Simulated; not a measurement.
# BN: Re on a B site

What does Re on a B site do to the electrons of BN? The defect is relaxed in a supercell and its densities are compared with the perfect crystal's.

Method: DFT PBE, scalar-relativistic, plane waves, PAW.

**1. Starting point**

It takes space group P6_3mc (No. 186, hexagonal). Conventional cell: a = 2.554 Å, b = 2.554 Å, c = 4.227 Å, α = 90.00°, β = 90.00°, γ = 120.00°. B (site symmetry 3m) is surrounded by 4 N at 1.57 to 1.58 Å. N (site symmetry 3m) has 4 B at 1.57 to 1.58 Å as nearest neighbours.

Coordinates:

```cif
data_structure
_symmetry_space_group_name_H-M 'P6_3mc'
_symmetry_Int_Tables_number 186
_cell_length_a 2.5539
_cell_length_b 2.5539
_cell_length_c 4.2269
_cell_angle_alpha 90.000
_cell_angle_beta 90.000
_cell_angle_gamma 120.000
_cell_volume 23.88
loop_
_atom_site_label
_atom_site_type_symbol
_atom_site_symmetry_multiplicity
_atom_site_Wyckoff_symbol
_atom_site_fract_x
_atom_site_fract_y
_atom_site_fract_z
_atom_site_occupancy
B1 B 2 b 0.33333 0.66667 0.00028 1
N1 N 2 b 0.33333 0.66667 0.37472 1
```

The runs take a perfect supercell of 48 atoms; the defect goes to fractional position (0.667, 0.334, 0.000).

**2. The perfect supercell**

The input, input.yaml:

```yaml
crystal:
  lattice:
    - [-3.830909, 2.211777, -4.226855]
    - [3.830909, -2.211777, -4.226855]
    - [-3.830909, -6.63533, 4.226855]
  atoms:
    - { symbol: B, position: [0.666805, 0.333471, 0.0] }
    - { symbol: B, position: [0.166805, 0.833471, 0.0] }
    - { symbol: B, position: [0.833472, 0.000138, 0.833333] }
    - { symbol: B, position: [0.333472, 0.500138, 0.833333] }
    - { symbol: B, position: [0.000138, 0.666804, 0.666667] }
    - { symbol: B, position: [0.500138, 0.166804, 0.666667] }
    - { symbol: B, position: [0.166805, 0.333471, 0.5] }
    - { symbol: B, position: [0.666805, 0.833471, 0.5] }
    - { symbol: B, position: [0.333472, 0.000138, 0.333333] }
    - { symbol: B, position: [0.833472, 0.500138, 0.333333] }
    - { symbol: B, position: [0.500138, 0.666804, 0.166667] }
    - { symbol: B, position: [0.000138, 0.166804, 0.166667] }
    - { symbol: B, position: [0.583471, 0.916805, 0.0] }
    - { symbol: B, position: [0.083471, 0.416805, 0.0] }
    - { symbol: B, position: [0.750138, 0.583472, 0.833333] }
    - { symbol: B, position: [0.250138, 0.083472, 0.833333] }
    - { symbol: B, position: [0.916804, 0.250138, 0.666667] }
    - { symbol: B, position: [0.416804, 0.750138, 0.666667] }
    - { symbol: B, position: [0.083471, 0.916805, 0.5] }
    - { symbol: B, position: [0.583471, 0.416805, 0.5] }
    - { symbol: B, position: [0.250138, 0.583472, 0.333333] }
    - { symbol: B, position: [0.750138, 0.083472, 0.333333] }
    - { symbol: B, position: [0.416804, 0.250138, 0.166667] }
    - { symbol: B, position: [0.916804, 0.750138, 0.166667] }
    - { symbol: "N", position: [0.854029, 0.520695, 0.0] }
    - { symbol: "N", position: [0.354029, 0.020695, 0.0] }
    - { symbol: "N", position: [0.020696, 0.187362, 0.833333] }
    - { symbol: "N", position: [0.520696, 0.687362, 0.833333] }
    - { symbol: "N", position: [0.187362, 0.854028, 0.666667] }
    - { symbol: "N", position: [0.687362, 0.354028, 0.666667] }
    - { symbol: "N", position: [0.354029, 0.520695, 0.5] }
    - { symbol: "N", position: [0.854029, 0.020695, 0.5] }
    - { symbol: "N", position: [0.520696, 0.187362, 0.333333] }
    - { symbol: "N", position: [0.020696, 0.687362, 0.333333] }
    - { symbol: "N", position: [0.687362, 0.854028, 0.166667] }
    - { symbol: "N", position: [0.187362, 0.354028, 0.166667] }
    - { symbol: "N", position: [0.770695, 0.104029, 0.0] }
    - { symbol: "N", position: [0.270695, 0.604029, 0.0] }
    - { symbol: "N", position: [0.937362, 0.770696, 0.833333] }
    - { symbol: "N", position: [0.437362, 0.270696, 0.833333] }
    - { symbol: "N", position: [0.104028, 0.437362, 0.666667] }
    - { symbol: "N", position: [0.604028, 0.937362, 0.666667] }
    - { symbol: "N", position: [0.270695, 0.104029, 0.5] }
    - { symbol: "N", position: [0.770695, 0.604029, 0.5] }
    - { symbol: "N", position: [0.437362, 0.770696, 0.333333] }
    - { symbol: "N", position: [0.937362, 0.270696, 0.333333] }
    - { symbol: "N", position: [0.604028, 0.437362, 0.166667] }
    - { symbol: "N", position: [0.104028, 0.937362, 0.166667] }
basis:
  ecutwfc: 420
  fft_grid_basis: typed
kpoints:
  mp_grid: { grid: [2, 2, 2] }
hamiltonian:
  xc: pbe
  pseudopotentials: { kind: paw }
scf:
  occupations: { method: gaussian, width: 0.05 }
output:
  forces: true
  stress: false
  eigenvalues: true
  bader: false
  write_density: true
  volumetric_format: npy
```

Started as:

```bash
> dft run input.yaml --threads 4 --pin off --max-ram 10240MiB --backend cpu --events-out ev --progress --plain --runs-dir out
```

Standard output, shortened:

```text
Warning: the atoms were moved onto the symmetric positions of the space group found under crystal.symmetry.tolerance 1.0e-5 (fractional; no operation is sought that the atoms, as they stand in a round, miss by more than twice it, and no atom is moved by as much as it), and the run uses [...]
Warning: RAYON_NUM_THREADS=4 ignored (pool sized by the plan → 4); use --threads N
[...]
Pseudopotentials: kind: paw
Pseudopotential: B, paw, valence charge 3, recommended cutoff 420 eV (normal), B.paw
Pseudopotential: N, paw, valence charge 5, recommended cutoff 420 eV (normal), N.paw
Functional definition: PBE
[...]
Crystal: 48 atoms, lattice volume = 286.517 Å³
Basis set: ecut = 420 eV, 5613 PW (Γ), exchange–correlation on 90×90×120 points (8 copies of the dense FFT grid, shifted against one another)
Bands: 144, of which v1, the nominal top of the filled ones, is band 96 counted from 1 (95 counted from 0)
Symmetry: 48 space group operations
Space group: P63mc (ITA 186), of the structure as read, at distance tolerance 6.6e-5 Å
k-points: 5 of 8
[...]
SCF iter   1: F=—  HF=-13013.786886 eV  |F-HF|=—  |Δ(HF+E_count)|=         —  Δρ=2.78e-3  dr2=1.16e-2  ethr=1.77e-3  ⟨swp⟩=6.0  Hψ=2978  notcnv=0  defer=90
[...]
SCF iter   6: F=-13013.790987 eV  HF=-13013.790987 eV  |F-HF|=2.12e-9  |Δ(HF+E_count)|=   4.76e-8  Δρ=9.18e-7  dr2=1.62e-9  ethr=2.33e-11  ⟨swp⟩=8.0  Hψ=2033  notcnv=0
[...]
SCF converged after 6 iterations
Free energy (F): -13013.790987 eV
[...]
E sigma→0 (E₀):  -13013.790987 eV
Fermi energy:    13.774957 eV
[...]
--- Forces (eV/Å), atoms counted from 1 ---
  atom   1  B     -0.00120093     0.00069336     0.01582908
  atom   2  B     -0.00120093     0.00069336     0.01582908
  atom   3  B     -0.00120093     0.00069336     0.01582908
  atom   4  B     -0.00120093     0.00069336     0.01582908
  atom   5  B     -0.00120093     0.00069336     0.01582908
  atom   6  B     -0.00120093     0.00069336     0.01582908
  atom   7  B     -0.00120093     0.00069336     0.01582908
  atom   8  B     -0.00120093     0.00069336     0.01582908
[...]
--- Band table (eV; the first three rows and the last of 5) ---
[...]
```

Run time: 3.1 s. Hardware: 4 threads of Arm Neoverse V1, shared host; peak memory 1.2 GiB.

**3. Relaxing the defect cell**


The input, input.yaml:

```yaml
crystal:
  lattice:
    - [-3.830909, 2.211777, -4.226855]
    - [3.830909, -2.211777, -4.226855]
    - [-3.830909, -6.63533, 4.226855]
  atoms:
    - { symbol: Re, position: [0.6686012869, 0.3382548723, 0.0028281898], spin: 0.5 }
    - { symbol: B, position: [0.166805, 0.833471, 0.0] }
    - { symbol: B, position: [0.8463748963, -0.0001212428, 0.8389183731] }
    - { symbol: B, position: [0.3288583833, 0.5002155903, 0.8358275099] }
    - { symbol: B, position: [0.000138, 0.666804, 0.666667] }
    - { symbol: B, position: [0.5002099077, 0.1648079945, 0.6733006637] }
    - { symbol: B, position: [0.166805, 0.333471, 0.5] }
    - { symbol: B, position: [0.666805, 0.833471, 0.5] }
    - { symbol: B, position: [0.333472, 0.000138, 0.333333] }
    - { symbol: B, position: [0.8294563561, 0.5014395792, 0.3345699604] }
    - { symbol: B, position: [0.5049935519, 0.6645460832, 0.1694439569] }
    - { symbol: B, position: [0.0048027626, 0.172017158, 0.1638267911] }
    - { symbol: B, position: [0.5805826838, 0.9207286956, -0.0033535874] }
    - { symbol: B, position: [0.0789046068, 0.4136186993, -0.0005376422] }
    - { symbol: B, position: [0.7488414608, 0.5895609312, 0.829252048] }
    - { symbol: B, position: [0.2387214919, 0.0827905325, 0.8332471503] }
    - { symbol: B, position: [0.916804, 0.250138, 0.666667] }
    - { symbol: B, position: [0.416804, 0.750138, 0.666667] }
    - { symbol: B, position: [0.083471, 0.916805, 0.5] }
    - { symbol: B, position: [0.583471, 0.416805, 0.5] }
    - { symbol: B, position: [0.250138, 0.583472, 0.333333] }
    - { symbol: B, position: [0.750138, 0.083472, 0.333333] }
    - { symbol: B, position: [0.4183781955, 0.2452879151, 0.1599648321] }
    - { symbol: B, position: [0.9152866099, 0.7440830575, 0.161585182] }
    - { symbol: "N", position: [0.8490834378, 0.5162271207, 0.0033125062], spin: 0.5 }
    - { symbol: "N", position: [0.3508477317, 0.0190586819, -0.0064252931] }
    - { symbol: "N", position: [0.0167109962, 0.1832107422, 0.831307404] }
    - { symbol: "N", position: [0.5223479249, 0.6869305528, 0.8363814487] }
    - { symbol: "N", position: [0.187362, 0.854028, 0.666667] }
    - { symbol: "N", position: [0.6879355163, 0.3641294815, 0.6699402263] }
    - { symbol: "N", position: [0.354029, 0.520695, 0.5] }
    - { symbol: "N", position: [0.854029, 0.020695, 0.5] }
    - { symbol: "N", position: [0.520696, 0.187362, 0.333333] }
    - { symbol: "N", position: [0.0161680794, 0.6885503188, 0.3376065251] }
    - { symbol: "N", position: [0.687362, 0.854028, 0.166667] }
    - { symbol: "N", position: [0.187362, 0.354028, 0.166667] }
    - { symbol: "N", position: [0.7713122206, 0.1067211005, 0.0069042886], spin: 0.5 }
    - { symbol: "N", position: [0.2683055692, 0.6008648206, -0.0017346373] }
    - { symbol: "N", position: [0.937362, 0.770696, 0.833333] }
    - { symbol: "N", position: [0.4318955654, 0.2645683673, 0.8286687744], spin: 0.5 }
    - { symbol: "N", position: [0.104028, 0.437362, 0.666667] }
    - { symbol: "N", position: [0.5962521828, 0.9396586508, 0.6639842543] }
    - { symbol: "N", position: [0.270695, 0.104029, 0.5] }
    - { symbol: "N", position: [0.770695, 0.604029, 0.5] }
    - { symbol: "N", position: [0.437362, 0.770696, 0.333333] }
    - { symbol: "N", position: [0.9420512321, 0.2747777165, 0.3372212299] }
    - { symbol: "N", position: [0.6079338569, 0.4344580577, 0.1714634601], spin: 0.5 }
    - { symbol: "N", position: [0.104028, 0.937362, 0.166667] }
magnetization:
  spin_polarized: true
basis:
  ecutwfc: 420
  fft_grid_basis: typed
kpoints:
  mp_grid: { grid: [2, 2, 2] }
hamiltonian:
  xc: pbe
  pseudopotentials: { kind: paw }
scf:
  occupations: { method: gaussian, width: 0.05 }
output:
  forces: true
  stress: false
  eigenvalues: false
  bader: false
  write_density: false
  volumetric_format: npy
  populations: true
relax:
  adjacent_minimum: "off"
  max_steps: 30
  f_tol: 0.05
```

Started as:

```bash
> dft run input.yaml --threads 4 --pin off --max-ram 10240MiB --backend cpu --events-out ev --progress --plain --runs-dir out
```

Standard output:

```text
settings of this run that can trade accuracy for cost: output.eigenvalues: false. Do not mix this run's numbers with those of runs without the same settings; the input reference describes each key
Warning: RAYON_NUM_THREADS=4 ignored (pool sized by the plan → 4); use --threads N
Engine: dft, aarch64-unknown-linux-gnu
[... 1 set-up line as earlier in the session ...]
Pseudopotential: Re, paw, valence charge 15, recommended cutoff 420 eV (normal), Re.paw
[... 3 set-up lines as earlier in the session ...]
  parameter kappa = 0.804
  parameter beta = 0.06672455060314922
  exchange = pbe_x(kappa = kappa, mu = beta*pi^2/3)
  correlation = pbe_c(beta = beta)
Crystal: 48 atoms, lattice volume = 286.517 Å³
Basis set: ecut = 420 eV, 5613 PW (Γ), exchange–correlation on 90×90×120 points (8 copies of the dense FFT grid, shifted against one another)
Bands: 152, of which v1, the nominal top of the filled ones, is band 102 counted from 1 (101 counted from 0)
Symmetry: 1 space group operations
Space group: P1 (ITA 1), of the structure as read, at distance tolerance 6.6e-5 Å
Magnetic group: BNS 1.1 (UNI 1), of the structure as read, at distance tolerance 6.6e-5 Å
k-points: 8
Non-local potential: Re, projectors of the file, l = 0: 3, l = 1: 2, l = 2: 2, l = 3: 1
Non-local potential: B, projectors of the file, l = 0: 2, l = 1: 2, l = 2: 1
Non-local potential: N, projectors of the file, l = 0: 2, l = 1: 2, l = 2: 1
PAW form: soft (Blöchl's): semilocal exchange-correlation on the pseudo side does not see the compensation charge
PAW one-centre angular grid: Re, 590 points (default); XC on 64 Gauss nodes
PAW one-centre angular grid: B, 110 points (default); XC on 64 Gauss nodes
PAW one-centre angular grid: N, 110 points (default); XC on 64 Gauss nodes
Initial density: superposition of atomic densities (chi_scale 0.1, normalization cell, long waves kept (reshape's long-wave potential 0.27 eV rms))
Starting moments: Σ|m| = 2.5 μB on 5 of 48 sites
Initial wavefunctions: pseudopotential atomic-orbital guess
Functional: x = pbe(κ = 0.804, μ = 0.2195149727645171), c = pbe(β = 0.06672455060314922)
SCF iter   1: F=—  HF=-23663.682332 eV  |F-HF|=—  |Δ(HF+E_count)|=         —  Δρ=7.48e-2 (↑6.89e-2 ↓7.48e-2)  dr2=4.72e1  dr2_m=5.30e-1  M=0.000 μB ∫|m|=0.458 μB  β_m=0.30  ethr=3.10e-3  ⟨swp⟩=6.0  Hψ=9325  notcnv=0  defer=587
Mixer restart at iter 1: flushing history
preconditioner: auto → Resta (q_TF=auto, 2.578 Å⁻¹)  ε∞=4.1  [insulator: Δε(μ)=0.511 eV  Ē_g=17.521 eV  σ=0.050 eV  W_gap=1.00  n_scr=86 (ndim 8)  ℏωp=30.7 eV  f_vac=0.000  D(μ)=0.00/eV (n_scr^D=0)  ε∞_Penn≈4.1]
spin=Collinear: Resta preconditioning applied to the charge; magnetization (m = ρ↑ − ρ↓) channel mixes plain (no charge-response kernel on spin).
SCF iter   2: F=—  HF=-23676.478723 eV  |F-HF|=—  |Δ(HF+E_count)|=    1.28e1  Δρ=5.07e-2 (↑4.46e-2 ↓5.07e-2)  dr2=2.09e1  dr2_m=2.85e-1  M=0.000 μB ∫|m|=0.346 μB  β_m=0.56  ethr=3.10e-3  ⟨swp⟩=3.0  Hψ=4139  notcnv=0  defer=718
SCF iter   3: F=—  HF=-23697.728688 eV  |F-HF|=—  |Δ(HF+E_count)|=    2.12e1  Δρ=1.33e-2 (↑1.20e-2 ↓1.33e-2)  dr2=1.65e0  dr2_m=1.72e-2  M=0.000 μB ∫|m|=0.107 μB  β_m=0.67  ethr=3.10e-3  ⟨swp⟩=3.0  Hψ=4240  notcnv=0  defer=718
SCF iter   4: F=—  HF=-23698.397814 eV  |F-HF|=—  |Δ(HF+E_count)|=   6.69e-1  Δρ=3.52e-3 (↑3.52e-3 ↓3.32e-3)  dr2=7.54e-2  dr2_m=2.00e-4  M=0.000 μB ∫|m|=0.025 μB  β_m=0.83  ethr=8.08e-4  ⟨swp⟩=2.8  Hψ=4121  notcnv=0  defer=720
SCF iter   5: F=—  HF=-23698.477925 eV  |F-HF|=—  |Δ(HF+E_count)|=         —  Δρ=6.37e-4 (↑6.37e-4 ↓6.35e-4)  dr2=3.61e-3  dr2_m=1.06e-5  M=0.000 μB ∫|m|=0.006 μB  β_m=0.83  ethr=3.70e-5  ⟨swp⟩=2.0  Hψ=4268  notcnv=0  defer=720
Mixer restart at iter 5: flushing history
[... 108 lines left out ...]
    - { symbol: B, position: [0.08104572354725859, 0.9168859031257506, 0.4976426853469519] }
    - { symbol: B, position: [0.5836205665563371, 0.4194675901705579, 0.5028037388176868] }
    - { symbol: B, position: [0.24766400530232455, 0.5858619967668796, 0.33532999021293736] }
    - { symbol: B, position: [0.749734820428746, 0.08483810707221626, 0.333730484991116] }
    - { symbol: B, position: [0.4153223087819227, 0.26050362698911994, 0.17960768442522157] }
    - { symbol: B, position: [0.9240743135270579, 0.7522452940662029, 0.16745681398998474] }
    - { symbol: N, position: [0.8768444707938551, 0.5426331991997155, 0.00021669177377921234] }
    - { symbol: N, position: [0.36332403047938405, 0.02880984685681165, 0.0002184694850616009] }
    - { symbol: N, position: [0.015805657403062723, 0.18742913006983208, 0.8323650247246395] }
    - { symbol: N, position: [0.5193149175139523, 0.6817817731409261, 0.82997528345591] }
    - { symbol: N, position: [0.18407649554518116, 0.850338526717322, 0.6626866603041345] }
    - { symbol: N, position: [0.6852236952574194, 0.3537538589067639, 0.6661277478638838] }
    - { symbol: N, position: [0.3528282800867869, 0.5213758803384478, 0.5001853479479625] }
    - { symbol: N, position: [0.8528680410494587, 0.021414049733252366, 0.5002613577751226] }
    - { symbol: N, position: [0.521615938966639, 0.18787664234101129, 0.3377581547403915] }
    - { symbol: N, position: [0.019319459262426036, 0.6878522732602304, 0.3343187516581794] }
    - { symbol: N, position: [0.6895588113527148, 0.8520339965541981, 0.17047019219814763] }
    - { symbol: N, position: [0.18366880763124208, 0.35529040628376, 0.1680794095181218] }
    - { symbol: N, position: [0.7983538578958154, 0.05192322537647914, 0.00022019454643962266] }
    - { symbol: N, position: [0.27984142366861103, 0.6037031484341059, 0.0002251933042648896] }
    - { symbol: N, position: [0.9469494571772981, 0.7677369418319244, 0.8296554811855602] }
    - { symbol: N, position: [0.38588084322377136, 0.2584759975981332, 0.793179774968108] }
    - { symbol: N, position: [0.09471984448074952, 0.4393578884101764, 0.6608497205413822] }
    - { symbol: N, position: [0.6024014156948373, 0.9397888847780185, 0.6689924685017765] }
    - { symbol: N, position: [0.2638172065570587, 0.10262211465774389, 0.4923538682404829] }
    - { symbol: N, position: [0.7716849256739006, 0.6104996221412642, 0.5081057930775827] }
    - { symbol: N, position: [0.43409540498493987, 0.7787449190454887, 0.339606998861663] }
    - { symbol: N, position: [0.9336319076470809, 0.27102283449251613, 0.33145723240886654] }
    - { symbol: N, position: [0.5929253220791884, 0.46555847537508305, 0.20731455005301597] }
    - { symbol: N, position: [0.11751526775414228, 0.9383071601459224, 0.1707913104175073] }
--- Löwdin populations: 48 sites ---
  site symbol       q [e]    m [muB]
     0     Re     14.1915     0.0000
     1      B      2.6642     0.0000
     2      B      2.7219     0.0000
     3      B      2.7216     0.0000
     4      B      2.7046     0.0000
     5      B      2.7178     0.0000
     6      B      2.6804     0.0000
     7      B      2.6804     0.0000
     8      B      2.7046    -0.0000
     9      B      2.7178     0.0000
    10      B      2.7216     0.0000
    11      B      2.7219     0.0000
    12      B      2.7007    -0.0000
    13      B      2.6987    -0.0000
    14      B      2.6940    -0.0000
    15      B      2.7021    -0.0000
    16      B      2.6787     0.0000
    17      B      2.6833    -0.0000
    18      B      2.6791     0.0000
    19      B      2.6791     0.0000
    20      B      2.6787    -0.0000
    21      B      2.6834    -0.0000
    22      B      2.7021    -0.0000
    23      B      2.6940    -0.0000
    24      N      5.3341     0.0000
    25      N      5.3406     0.0000
    26      N      5.2905     0.0000
    27      N      5.2904     0.0000
    28      N      5.2900    -0.0000
    29      N      5.2848     0.0000
    30      N      5.2892    -0.0000
    31      N      5.2893    -0.0000
    32      N      5.2900     0.0000
    33      N      5.2848     0.0000
    34      N      5.2904     0.0000
    35      N      5.2905     0.0000
    36      N      5.2837    -0.0000
    37      N      5.3008     0.0000
    38      N      5.2809     0.0000
    39      N      5.2809    -0.0000
    40      N      5.2798    -0.0000
    41      N      5.2963    -0.0000
    42      N      5.2783    -0.0000
    43      N      5.2783    -0.0000
    44      N      5.2798    -0.0000
    45      N      5.2963    -0.0000
    46      N      5.2808    -0.0000
    47      N      5.2810     0.0000
  spilling = 0.003904 (of n_electrons = 204.000000)
settings of this run that can trade accuracy for cost: output.eigenvalues: false. Do not mix this run's numbers with those of runs without the same settings; the input reference describes each key
```

Run time: 86 s. Hardware: 4 threads of Arm Neoverse V1, shared host; peak memory 1.6 GiB.

```tsv
step	energy from step 1 (eV)	largest force component (eV/Å)
1	0.000	33.977
2	-12.305	10.673
3	-15.513	1.478
4	-15.652	0.674
5	-15.704	0.158
6	-15.706	0.007
```

(Continued in part 2 of 2.)
